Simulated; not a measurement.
# Ti2AlC: a test of stability by relaxation and further scans, part 2 of 3

This session takes Ti2AlC and sets out to break the symmetry and see whether a relaxation comes back and disturb the structure and relax it again.

DFT r2SCAN, scalar-relativistic, plane waves, PAW.

### 5 Relaxation of the disturbed structure

The input, input.yaml:

```yaml
crystal:
  lattice:
    - [3.0547420343, 0.0, 0.0]
    - [-1.5273710171, 2.6454842037, 0.0]
    - [0.0, 0.0, 13.7182336557]
  atoms:
    - { symbol: Ti, position: [0.3454684456, 0.6540244732, 0.0807999121] }
    - { symbol: Ti, position: [0.6788017789, 0.3206911399, 0.5807999121] }
    - { symbol: Ti, position: [0.6788017789, 0.3206911399, 0.9138874705] }
    - { symbol: Ti, position: [0.3454684456, 0.6540244732, 0.4138874705] }
    - { symbol: Al, position: [0.2969279965, 0.7045932469, 0.7579689262] }
    - { symbol: Al, position: [0.6302613298, 0.3712599136, 0.2579689262] }
    - { symbol: C, position: [0.0121351123, -0.0126421934, -0.0026563087] }
    - { symbol: C, position: [0.0121351123, -0.0126421934, 0.4973436913] }
basis:
  ecutwfc: 500
kpoints:
  mp_grid: { grid: [12, 12, 4] }
hamiltonian:
  xc: r2scan
scf:
  occupations: { method: gaussian, width: 0.15 }
output:
  forces: true
  stress: true
  eigenvalues: true
  write_density: true
  write_potential: true
  elf: true
  volumetric_format: npy
relax:
  adjacent_minimum: "off"
  f_tol: 0.01
  max_steps: 80
  cell: { stress_tol: 0.1 }
```

Started as:

```
$ dft run input.yaml --threads 2 --pin off --max-ram 5120MiB --backend cpu --events-out ev --progress --plain --runs-dir out
```

Standard output:

```text
Warning: RAYON_NUM_THREADS=2 ignored (pool sized by the plan → 2); use --threads N
[... 11 set-up lines as earlier in the session ...]
Crystal: 8 atoms, lattice volume = 110.861 Å³
Basis set: ecut = 500 eV, 2823 PW (Γ), exchange–correlation on 96×96×432 points (64 copies of the dense FFT grid, shifted against one another)
Bands: 39, of which v1, the nominal top of the filled ones, is band 31 counted from 1 (30 counted from 0)
Symmetry: 1 space group operations
Space group: P1 (ITA 1), of the structure as read, at distance tolerance 4.8e-5 Å
k-points: 292 of 576 (time reversal used)
[... 13 set-up lines as earlier in the session ...]
SCF iter   1: F=—  HF=-11607.573929 eV  |F-HF|=—  |Δ(HF+E_count)|=         —  Δρ=1.68e-2  dr2=3.91e-1  dr2_τ=3.57e-1  ethr=1.77e-3  ⟨swp⟩=5.6  Hψ=47508  notcnv=0
preconditioner: auto → Kerker (q_TF=auto, 2.476 Å⁻¹)  [metal: Δε(μ)=0.023 eV  Ē_g=5.962 eV  σ=0.150 eV  W_gap=0.09  n_scr=28 (ndim 8)  ℏωp=19.3 eV  f_vac=0.000  D(μ)=2.84/eV (n_scr^D=8)]
SCF iter   2: F=—  HF=-11607.682749 eV  |F-HF|=—  |Δ(HF+E_count)|=   1.09e-1  Δρ=4.30e-3  dr2=2.04e-2  dr2_τ=6.28e-3  ethr=6.31e-4  ⟨swp⟩=3.3  Hψ=24730  notcnv=0  defer=590
SCF iter   3: F=—  HF=-11607.686039 eV  |F-HF|=—  |Δ(HF+E_count)|=   3.29e-3  Δρ=2.50e-3  dr2=7.10e-3  dr2_τ=3.58e-4  ethr=3.29e-5  ⟨swp⟩=1.6  Hψ=11244  notcnv=0  defer=590
SCF iter   4: F=—  HF=-11607.688370 eV  |F-HF|=—  |Δ(HF+E_count)|=   2.33e-3  Δρ=1.15e-3  dr2=3.65e-3  dr2_τ=1.30e-4  ethr=1.14e-5  ⟨swp⟩=2.0  Hψ=14377  notcnv=0  defer=590
SCF iter   5: F=—  HF=-11607.688147 eV  |F-HF|=—  |Δ(HF+E_count)|=   2.23e-4  Δρ=3.80e-4  dr2=2.65e-4  dr2_τ=7.05e-6  ethr=5.89e-6  ⟨swp⟩=1.9  Hψ=12455  notcnv=0  defer=590
SCF iter   6: F=—  HF=-11607.688149 eV  |F-HF|=—  |Δ(HF+E_count)|=   2.36e-6  Δρ=1.17e-4  dr2=3.14e-5  dr2_τ=3.19e-6  ethr=4.28e-7  ⟨swp⟩=2.0  Hψ=15200  notcnv=0  defer=590
SCF iter   7: F=—  HF=-11607.688149 eV  |F-HF|=—  |Δ(HF+E_count)|=   6.09e-7  Δρ=5.84e-5  dr2=5.77e-6  dr2_τ=9.68e-8  ethr=5.06e-8  ⟨swp⟩=2.0  Hψ=13323  notcnv=0  defer=590
SCF iter   8: F=—  HF=-11607.688150 eV  |F-HF|=—  |Δ(HF+E_count)|=   9.30e-7  Δρ=4.79e-5  dr2=8.89e-6  dr2_τ=2.11e-7  ethr=9.30e-9  ⟨swp⟩=2.0  Hψ=15224  notcnv=0  defer=590
SCF iter   9: F=—  HF=-11607.688149 eV  |F-HF|=—  |Δ(HF+E_count)|=   4.46e-7  Δρ=8.84e-6  dr2=1.33e-7  dr2_τ=5.74e-9  ethr=9.30e-9  ⟨swp⟩=2.0  Hψ=12986  notcnv=0  defer=590
SCF iter  10: F=—  HF=-11607.688149 eV  |F-HF|=—  |Δ(HF+E_count)|=   2.07e-8  Δρ=5.58e-6  dr2=1.08e-7  dr2_τ=3.02e-9  ethr=1.61e-10  ⟨swp⟩=14.5  Hψ=69566  notcnv=0
SCF iter  11: F=-11607.688149 eV  HF=-11607.688149 eV  |F-HF|=3.09e-9  |Δ(HF+E_count)|=   4.26e-9  Δρ=1.81e-6  dr2=6.16e-9  dr2_τ=1.97e-10  ethr=1.61e-10  ⟨swp⟩=7.0  Hψ=56732  notcnv=0
SCF 1 converged in 11 iterations: F = -11607.688149 eV  dr2 = 6.16e-9
relax step   1: F+E_penalty+E_count = -11607.68814917 eV  Δ(F+E_penalty+E_count) = +0.000e0 eV  max|allowed force component| = 1.302e0 eV/Å  Δτ_max = 0.0000 Å  P = +1.103 GPa  Ω = 110.861 Å³  (11 SCF iters, dr2 threshold 1.00e-7 eV, accepted)
Crystal: 8 atoms, lattice volume = 109.891 Å³
Initial density: handed on by an earlier stage of this run
Initial wavefunctions: those handed on with the density
SCF iter   1: F=—  HF=-11607.706941 eV  |F-HF|=—  |Δ(HF+E_count)|=         —  Δρ=2.31e-2  dr2=2.88e0  dr2_τ=1.05e0  ethr=3.10e-3  ⟨swp⟩=9.4  Hψ=49097  notcnv=0
preconditioner: auto → Kerker (q_TF=auto, 2.480 Å⁻¹)  [metal: Δε(μ)=0.004 eV  Ē_g=5.829 eV  σ=0.150 eV  W_gap=0.01  n_scr=28 (ndim 8)  ℏωp=19.4 eV  f_vac=0.000  D(μ)=2.77/eV (n_scr^D=8)]
SCF iter   2: F=—  HF=-11608.034610 eV  |F-HF|=—  |Δ(HF+E_count)|=   3.28e-1  Δρ=1.61e-2  dr2=3.11e-1  dr2_τ=5.04e-2  ethr=3.10e-3  ⟨swp⟩=3.0  Hψ=16887  notcnv=0  defer=595
SCF iter   3: F=—  HF=-11608.011365 eV  |F-HF|=—  |Δ(HF+E_count)|=   2.32e-2  Δρ=5.17e-3  dr2=1.80e-1  dr2_τ=1.18e-3  ethr=5.02e-4  ⟨swp⟩=2.2  Hψ=16201  notcnv=0  defer=602
SCF iter   4: F=—  HF=-11607.994052 eV  |F-HF|=—  |Δ(HF+E_count)|=   1.73e-2  Δρ=2.07e-3  dr2=1.76e-2  dr2_τ=1.87e-4  ethr=2.91e-4  ⟨swp⟩=1.5  Hψ=11171  notcnv=0  defer=600
SCF iter   5: F=—  HF=-11607.991542 eV  |F-HF|=—  |Δ(HF+E_count)|=   2.51e-3  Δρ=7.11e-4  dr2=1.54e-3  dr2_τ=5.69e-5  ethr=2.84e-5  ⟨swp⟩=2.2  Hψ=14022  notcnv=0  defer=600
SCF iter   6: F=—  HF=-11607.991335 eV  |F-HF|=—  |Δ(HF+E_count)|=   2.07e-4  Δρ=3.12e-4  dr2=2.28e-4  dr2_τ=1.48e-5  ethr=2.48e-6  ⟨swp⟩=2.1  Hψ=14559  notcnv=0  defer=600
SCF iter   7: F=—  HF=-11607.991341 eV  |F-HF|=—  |Δ(HF+E_count)|=   5.76e-6  Δρ=1.34e-4  dr2=3.79e-5  dr2_τ=1.67e-6  ethr=3.67e-7  ⟨swp⟩=2.1  Hψ=14002  notcnv=0  defer=600
SCF iter   8: F=—  HF=-11607.991343 eV  |F-HF|=—  |Δ(HF+E_count)|=   2.53e-6  Δρ=7.39e-5  dr2=1.47e-5  dr2_τ=6.19e-7  ethr=6.11e-8  ⟨swp⟩=2.0  Hψ=14143  notcnv=0  defer=600
SCF iter   9: F=—  HF=-11607.991343 eV  |F-HF|=—  |Δ(HF+E_count)|=   6.19e-8  Δρ=2.21e-5  dr2=8.19e-7  dr2_τ=2.63e-8  ethr=2.37e-8  ⟨swp⟩=2.0  Hψ=13872  notcnv=0  defer=600
SCF iter  10: F=-11607.991342 eV  HF=-11607.991343 eV  |F-HF|=7.51e-7  |Δ(HF+E_count)|=   1.07e-7  Δρ=1.51e-5  dr2=7.99e-7  dr2_τ=1.96e-8  ethr=1.29e-9  ⟨swp⟩=15.6  Hψ=80143  notcnv=0
SCF 2 converged in 10 iterations: F = -11607.991342 eV  dr2 = 7.99e-7
  Residual-converged pass: ⟨swp⟩=1.0  Hψ=12558  notcnv=0  max |occ|·‖R‖ = 7.1e-9 eV (tolerance 1.0e-8 eV)  dr2=7.99e-7  dr2_τ=1.96e-8  dr2_onsite=4.11e-8  max |Δocc| = 7.5e-11
relax step   2: F+E_penalty+E_count = -11607.99134245 eV  Δ(F+E_penalty+E_count) = -3.032e-1 eV  max|allowed force component| = 4.518e-1 eV/Å  Δτ_max = 0.1946 Å  P = +1.134 GPa  Ω = 109.891 Å³  energy of the carried Pulay correction = +3.851e-4 eV  (10 SCF iters, dr2 threshold 8.00e-7 eV, accepted)
Crystal: 8 atoms, lattice volume = 111.275 Å³
Basis set: ecut = 500 eV, 2837 PW (Γ), exchange–correlation on 96×96×432 points (64 copies of the dense FFT grid, shifted against one another)
iter 1 solved again at ethr=3.21e-4 eV; its pass at ethr=3.10e-3 eV (dr2=1.99e-1 eV) is discarded
SCF iter   1: F=—  HF=-11607.938852 eV  |F-HF|=—  |Δ(HF+E_count)|=         —  Δρ=6.92e-3  dr2=2.00e-1  dr2_τ=2.56e-1  ethr=3.21e-4  ⟨swp⟩=1.1  Hψ=57732  notcnv=0
preconditioner: auto → Kerker (q_TF=auto, 2.475 Å⁻¹)  [metal: Δε(μ)=0.024 eV  Ē_g=5.780 eV  σ=0.150 eV  W_gap=0.09  n_scr=28 (ndim 8)  ℏωp=19.3 eV  f_vac=0.000  D(μ)=2.74/eV (n_scr^D=8)]
SCF iter   2: F=—  HF=-11608.050849 eV  |F-HF|=—  |Δ(HF+E_count)|=   1.12e-1  Δρ=4.66e-3  dr2=2.71e-2  dr2_τ=3.61e-3  ethr=3.21e-4  ⟨swp⟩=2.5  Hψ=17566  notcnv=0  defer=6
SCF iter   3: F=—  HF=-11608.049251 eV  |F-HF|=—  |Δ(HF+E_count)|=   1.60e-3  Δρ=1.91e-3  dr2=1.43e-2  dr2_τ=1.67e-4  ethr=4.36e-5  ⟨swp⟩=2.1  Hψ=16721  notcnv=0  defer=22
SCF iter   4: F=—  HF=-11608.048598 eV  |F-HF|=—  |Δ(HF+E_count)|=   6.54e-4  Δρ=8.79e-4  dr2=2.41e-3  dr2_τ=3.01e-5  ethr=2.30e-5  ⟨swp⟩=1.0  Hψ=11457  notcnv=0  defer=22
SCF iter   5: F=—  HF=-11608.048404 eV  |F-HF|=—  |Δ(HF+E_count)|=   1.94e-4  Δρ=2.62e-4  dr2=1.82e-4  dr2_τ=5.56e-6  ethr=3.89e-6  ⟨swp⟩=2.5  Hψ=14860  notcnv=0  defer=24
SCF iter   6: F=—  HF=-11608.048386 eV  |F-HF|=—  |Δ(HF+E_count)|=   1.71e-5  Δρ=1.33e-4  dr2=3.75e-5  dr2_τ=1.87e-6  ethr=2.94e-7  ⟨swp⟩=2.3  Hψ=15103  notcnv=0  defer=28
SCF iter   7: F=—  HF=-11608.048388 eV  |F-HF|=—  |Δ(HF+E_count)|=   1.75e-6  Δρ=6.49e-5  dr2=9.86e-6  dr2_τ=5.37e-7  ethr=6.05e-8  ⟨swp⟩=2.0  Hψ=14333  notcnv=0  defer=28
SCF iter   8: F=—  HF=-11608.048388 eV  |F-HF|=—  |Δ(HF+E_count)|=   2.81e-7  Δρ=2.38e-5  dr2=1.36e-6  dr2_τ=8.65e-8  ethr=1.59e-8  ⟨swp⟩=2.0  Hψ=15170  notcnv=0  defer=28
SCF iter   9: F=-11608.048388 eV  HF=-11608.048388 eV  |F-HF|=2.73e-7  |Δ(HF+E_count)|=   7.17e-8  Δρ=1.09e-5  dr2=3.48e-7  dr2_τ=9.39e-9  ethr=1.29e-9  ⟨swp⟩=12.4  Hψ=76901  notcnv=0
SCF 3 converged in 9 iterations: F = -11608.048388 eV  dr2 = 3.48e-7
  Residual-converged pass: ⟨swp⟩=1.0  Hψ=12560  notcnv=0  max |occ|·‖R‖ = 7.1e-9 eV (tolerance 1.0e-8 eV)  dr2=3.48e-7  dr2_τ=9.39e-9  dr2_onsite=1.60e-8  max |Δocc| = 4.1e-11
relax step   3: F+E_penalty+E_count = -11608.04838770 eV  Δ(F+E_penalty+E_count) = -5.705e-2 eV  max|allowed force component| = 1.241e-2 eV/Å  Δτ_max = 0.1036 Å  P = -0.608 GPa  Ω = 111.275 Å³  energy of the carried Pulay correction = -1.634e-4 eV  (9 SCF iters, dr2 threshold 8.00e-7 eV, accepted)
[... 14 lines left out ...]
relax step   4: F+E_penalty+E_count = -11608.04946255 eV  Δ(F+E_penalty+E_count) = -1.075e-3 eV  max|allowed force component| = 9.125e-2 eV/Å  Δτ_max = 0.0037 Å  P = +0.351 GPa  Ω = 110.743 Å³  energy of the carried Pulay correction = +4.679e-5 eV  (7 SCF iters, dr2 threshold 8.00e-7 eV, accepted)
[... 12 lines left out ...]
relax step   5: F+E_penalty+E_count = -11608.05024114 eV  Δ(F+E_penalty+E_count) = -7.786e-4 eV  max|allowed force component| = 1.762e-3 eV/Å  Δτ_max = 0.0035 Å  P = +0.008 GPa  Ω = 110.847 Å³  energy of the carried Pulay correction = +5.308e-6 eV  (7 SCF iters, dr2 threshold 8.00e-7 eV, accepted)
Initial wavefunctions: pseudopotential atomic-orbital guess (no wavefunctions were taken with the density)
iter 1 solved again at ethr=5.70e-8 eV; its pass at ethr=3.10e-3 eV (dr2=3.53e-5 eV) is discarded
SCF iter   1: F=—  HF=-11608.050233 eV  |F-HF|=—  |Δ(HF+E_count)|=         —  Δρ=7.34e-6  dr2=1.12e-7  dr2_τ=7.34e-9  ethr=5.70e-8  ⟨swp⟩=3.2  Hψ=74086  notcnv=0
preconditioner: auto → Kerker (q_TF=auto, 2.476 Å⁻¹)  [metal: Δε(μ)=0.012 eV  Ē_g=5.804 eV  σ=0.150 eV  W_gap=0.04  n_scr=28 (ndim 8)  ℏωp=19.3 eV  f_vac=0.000  D(μ)=2.80/eV (n_scr^D=8)]
SCF iter   2: F=—  HF=-11608.050233 eV  |F-HF|=—  |Δ(HF+E_count)|=   2.41e-7  Δρ=4.20e-6  dr2=3.60e-8  dr2_τ=1.73e-9  ethr=1.80e-10  ⟨swp⟩=2.0  Hψ=15132  notcnv=0
SCF iter   3: F=—  HF=-11608.050233 eV  |F-HF|=—  |Δ(HF+E_count)|=   3.54e-9  Δρ=2.75e-6  dr2=1.46e-8  dr2_τ=4.38e-10  ethr=5.81e-11  ⟨swp⟩=2.0  Hψ=13330  notcnv=0
SCF iter   4: F=—  HF=-11608.050233 eV  |F-HF|=—  |Δ(HF+E_count)|=   3.16e-9  Δρ=1.54e-6  dr2=6.84e-9  dr2_τ=2.71e-10  ethr=2.35e-11  ⟨swp⟩=2.0  Hψ=15779  notcnv=0
SCF iter   5: F=—  HF=-11608.050233 eV  |F-HF|=—  |Δ(HF+E_count)|=  3.20e-10  Δρ=4.64e-7  dr2=4.81e-10  dr2_τ=2.23e-11  ethr=1.10e-11  ⟨swp⟩=2.0  Hψ=13464  notcnv=0
SCF iter   6: F=-11608.050233 eV  HF=-11608.050233 eV  |F-HF|=1.82e-11  |Δ(HF+E_count)|=  2.18e-11  Δρ=1.68e-7  dr2=4.03e-11  dr2_τ=2.40e-12  ethr=1.00e-12  ⟨swp⟩=7.6  Hψ=51622  notcnv=0
SCF 6 converged in 6 iterations: F = -11608.050233 eV  dr2 = 4.03e-11
relax step   6: F+E_penalty+E_count = -11608.05023316 eV  Δ(F+E_penalty+E_count) = +7.981e-6 eV  max|allowed force component| = 1.564e-3 eV/Å  Δτ_max = 0.0000 Å  P = +0.008 GPa  Ω = 110.847 Å³  stress off target by 1.68e-2 GPa  SCF on the basis re-selected at this cell (its energy is not comparable with the rows above)  (6 SCF iters)
basis re-selected at this cell: Δ(F+E_penalty+E_count) = +7.981e-6 eV, ΔP = -0.000 GPa vs the last step (what re-selecting the basis moved, of the pressure what is left beyond the Pulay correction that the steps carried, after the strain that the cell walked since its last selection, with what the two solves' SCF thresholds leave and, on support functions, any second-order correction that the steps lacked; it is no measure of the basis error at this ecutwfc). This SCF's stress stands 1.68e-2 GPa from its target on what of the cell is left free (relax.cell.stress_tol is 1.00e-1 GPa) and its largest allowed force component is 1.56e-3 eV/Å (relax.f_tol is 1.00e-2 eV/Å): within both
SCF converged after 6 iterations
Free energy (F): -11608.050233 eV
Harris-Foulkes:  -11608.050233 eV  (|F-HF|=1.82e-11)
Internal energy: -11608.018769 eV  (E = F + TS)
E sigma→0 (E₀):  -11608.034501 eV
Entropy (-TS):   -0.031464 eV (-3.933 meV/atom)
Fermi energy:    11.599386 eV
--- Per-component energies (eV) ---
  E_band       = -691.077300
  E_kinetic    = 1318.744183
  E_local      = -5544.988592  (includes V_loc(G=0)·N_el)
  E_nonlocal   = 95.728461
  E_hartree    = 2430.293622
  E_xc         = -544.462219
  E_vxc        = -730.370888  (∫ρ·V_xc dr)
  E_paw        = -5372.336905  (= ΣΔE_a)
  E_vpaw       = -736.537581  (= ΣTr[D̂ρ^β])
  E_aug_tail   = 0.000371  (compensation charges beyond the density's cutoff)
  E_vtau       = 45.759337  (kinetic-family band-sum trace: ∫τ·v_τ [+ j·A + Jᵃ·Aᵃ] dr)
  E_ewald      = -3989.814097
  E_core_change = -1.183592  (= ΣΔE_core)
  E_smearing   = -0.031464  (= −TS)
  E_closure    = 0.000000  (closes the sum)
  Σ components = -11608.050233   (vs F -11608.050233, Δ=0.00e0)
--- Forces (eV/Å), atoms counted from 1 ---
  atom   1  Ti     0.00032147    -0.00018319     0.00156420
  atom   2  Ti     0.00000165    -0.00000846     0.00129747
  atom   3  Ti    -0.00038270     0.00021773    -0.00137282
  atom   4  Ti     0.00003286    -0.00000965    -0.00139741
  atom   5  Al     0.00007391    -0.00004004    -0.00012862
  atom   6  Al    -0.00008927     0.00004912    -0.00018942
  atom   7  C      0.00001299    -0.00000857     0.00006608
  atom   8  C      0.00002889    -0.00001680     0.00016070
  max |Σ_I F_I| component: 2.04e-7 eV/Å
--- Stress (GPa, compression-positive) ---
        0.001868       0.006559       0.006002
        0.006559       0.009024      -0.003561
        0.006002      -0.003561       0.014238
  P = ⅓ Tr σ = 0.0084 GPa (0.084 kbar)
--- Band table (eV; the first three rows and the last of 292) ---
  k-point 0: bands = ["-47.3886", "-47.3885", "-47.3144", "-47.3143", "-22.8686", "-22.8661", "-22.4668", "-22.4640", "-22.3712", "-22.3712", "-22.3711", "-22.3711", "-22.3222", "-22.3222", "-22.3222", "-22.3221", "-0.4950", "-0.4203", "3.1315", "3.6164", "5.8633", "6.9046", "8.9797", "9.0890", "9.0895", "9.0924", "9.0929", "10.0578", "12.0444", "12.4080", "12.6445", "12.6450", "12.6640", "12.6646", "13.4705", "13.4706", "13.5173", "13.5175", "14.4237"]
  k-point 1: bands = ["-47.3886", "-47.3886", "-47.3143", "-47.3143", "-22.8682", "-22.8665", "-22.4664", "-22.4644", "-22.3712", "-22.3712", "-22.3712", "-22.3711", "-22.3222", "-22.3222", "-22.3222", "-22.3222", "-0.4845", "-0.4317", "3.1918", "3.5309", "6.0077", "6.7278", "9.0895", "9.0900", "9.0919", "9.0924", "9.1606", "9.9062", "12.1146", "12.3671", "12.6473", "12.6479", "12.6611", "12.6617", "13.4771", "13.4772", "13.5101", "13.5103", "14.4327"]
  k-point 2: bands = ["-47.3886", "-47.3886", "-47.3143", "-47.3143", "-22.8674", "-22.8674", "-22.4654", "-22.4654", "-22.3712", "-22.3712", "-22.3712", "-22.3711", "-22.3222", "-22.3222", "-22.3222", "-22.3222", "-0.4585", "-0.4585", "3.3494", "3.3495", "6.3539", "6.3540", "9.0906", "9.0907", "9.0912", "9.0912", "9.5458", "9.5458", "12.2547", "12.2547", "12.6541", "12.6542", "12.6547", "12.6547", "13.4932", "13.4933", "13.4934", "13.4935", "14.4541"]
  k-point 291: bands = ["-47.3133", "-47.3133", "-47.2888", "-47.2887", "-22.8285", "-22.8285", "-22.7838", "-22.7838", "-22.5556", "-22.5555", "-22.4925", "-22.4925", "-22.4800", "-22.4800", "-22.3726", "-22.3726", "0.9760", "0.9761", "6.4369", "6.4370", "8.0712", "8.0712", "8.4283", "8.4285", "8.9271", "8.9272", "9.0133", "9.0134", "10.3080", "10.3081", "10.7222", "10.7222", "13.5838", "13.5839", "14.0014", "14.0015", "14.7103", "14.7103", "14.8023"]
--- Relaxed structure (5 steps of the walk, 5 accepted, 1 SCFs on fresh bases) ---
  F+E_penalty+E_count = -11608.05023316 eV   max|allowed force component| = 1.564e-3 eV/Å   (the final SCF, on the basis selected at the relaxed cell)
  cell:  # Å, volume = 110.8474 Å³
    - [3.055049423717532, -7.597495367208781e-5, -6.86728184456738e-5]
    - [-1.527590508048692, 2.645716621936819, 6.961923385095215e-5]
    - [-0.0003083958509933869, 0.00018296009162331754, 13.714184609805661]
  atoms:
    - { symbol: Ti, position: [0.33333637625761275, 0.6666634141280818, 0.08352279811488993] }
    - { symbol: Ti, position: [0.6666712823182918, 0.3333286091477678, 0.5835248339794393] }
    - { symbol: Ti, position: [0.6666698907874955, 0.3333308359678895, 0.9164750377609744] }
    - { symbol: Ti, position: [0.33332210508595417, 0.6666774856761879, 0.41647643743699697] }
    - { symbol: Al, position: [0.3333402602303135, 0.6666602280999333, 0.7500009661155685] }
    - { symbol: Al, position: [0.6666607661354542, 0.33333870686075207, 0.25000119363873197] }
    - { symbol: C, position: [2.854375909481581e-6, -2.570843452589355e-6, -1.13033816955301e-6] }
    - { symbol: C, position: [-3.535291030413296e-6, 3.290862840176421e-6, 0.4999998634915688] }
```

Wall time 8.2 min (2 threads of Intel Xeon 6975P-C (Granite Rapids), shared host); peak memory 1.6 GiB.

Relaxation path:

```
step  energy from step 1 (eV/cell)  largest force component (eV/Å)  pressure (GPa)  volume (Å³)
   1                        0.0000                          1.3022            1.10       110.86
   2                       -0.3032                          0.4518            1.13       109.89
   3                       -0.3602                          0.0124           -0.61       111.27
   4                       -0.3613                          0.0912            0.35       110.74
   5                       -0.3621                          0.0018            0.01       110.85
   6                       -0.3621                          0.0016            0.01       110.85
```

Step 1 is the start. Step 6 repeats the geometry before it on a plane-wave basis chosen anew for that cell, so its energy need not be comparable with the rows above.

Lengths and angles in the start's conventional setting:

|  | before | after | change |
| --- | --- | --- | --- |
| a (Å) | 5.291 | 5.292 | 0.0 % |
| b (Å) | 3.055 | 3.055 | 0.0 % |
| c (Å) | 13.718 | 13.714 | 0.0 % |
| volume (Å³/atom) | 13.86 | 13.86 | 0.0 % |
| shortest distance (Å) | 2.103 | 2.103 | 0.0 % |
| space group (0.01 Å) | Cm | P6_3/mmc | changed |

Density in a lattice plane of the grid's cell (edges 3.06 and 13.71 Å, at 0.333 of the third edge), which holds Ti and Al.

Values in e/Å³, 12 rows by 6 columns:
```
0.33 0.21 0.38 4.98 9.85 5.00
0.17 0.18 0.17 0.18 0.21 0.18
0.18 0.16 0.18 0.18 0.17 0.18
0.17 0.17 0.17 0.17 0.20 0.17
0.33 0.21 0.38 4.98 9.85 5.00
0.46 0.62 0.45 0.27 0.24 0.27
0.33 0.70 0.38 0.18 0.16 0.18
0.17 0.14 0.17 0.23 0.26 0.23
0.18 0.16 0.18 0.10 0.06 0.10
0.17 0.15 0.17 0.23 0.26 0.23
0.33 0.70 0.38 0.18 0.16 0.18
0.46 0.63 0.45 0.26 0.23 0.27
```
Columns run along the first of these edges and rows up along the second, over one cell in 6 and 12 even steps from the bottom left corner. Atoms in the plane (fractional): Ti at (0.67, 0.58), Ti at (0.67, 0.92), Al at (0.67, 0.25).

ELF in the same plane.

Ten even steps from ' ' (0.03) to '@' (0.85):
```
::**::++**++
  ::..##::##
::**--..::..
######++++++
**--**######
######++==++
::**--  ::..
  ::..##::##
::**::**##++
##%%##::  ::
::::::::----
  ....::++::
::..--%%@@%%
##++####++##
****++  ::  
##++####++##
::..--%%@@%%
  ....::++::
::::::::----
##%%##::  ::
```
Columns run along the first of these edges and rows up along the second, over one cell in 6 and 20 even steps from the bottom left corner. Atoms in the plane (fractional): Ti at (0.67, 0.58), Ti at (0.67, 0.92), Al at (0.67, 0.25).

Both are smooth fields of the valence electrons: close to the nuclei they are not physical.

Maxima of ELF outside the ion cores: 0.88 beside Al, off the lines to its neighbours, 1.1 Å from Al; 0.80 in the shell around C, 0.7 Å from C; 0.79 beside C, off the lines to its neighbours, 0.8 Å from C.

### 6 The disturbance

All atoms moved at random, sigma 0.02 Å a component. Displacements in the unstrained cell, with the mean shift removed:

| atom | ux (Å) | uy (Å) | uz (Å) |
| --- | --- | --- | --- |
| Ti1 | -0.005 | -0.002 | -0.017 |
| Ti2 | 0.021 | 0.006 | 0.017 |
| Ti3 | -0.006 | 0.007 | 0.022 |
| Ti4 | 0.006 | -0.017 | 0.000 |
| Al5 | -0.001 | -0.008 | -0.016 |
| Al6 | 0.028 | 0.004 | -0.001 |
| C7 | -0.012 | -0.039 | -0.001 |
| C8 | -0.031 | 0.049 | -0.004 |

[end of part 2 of 3]
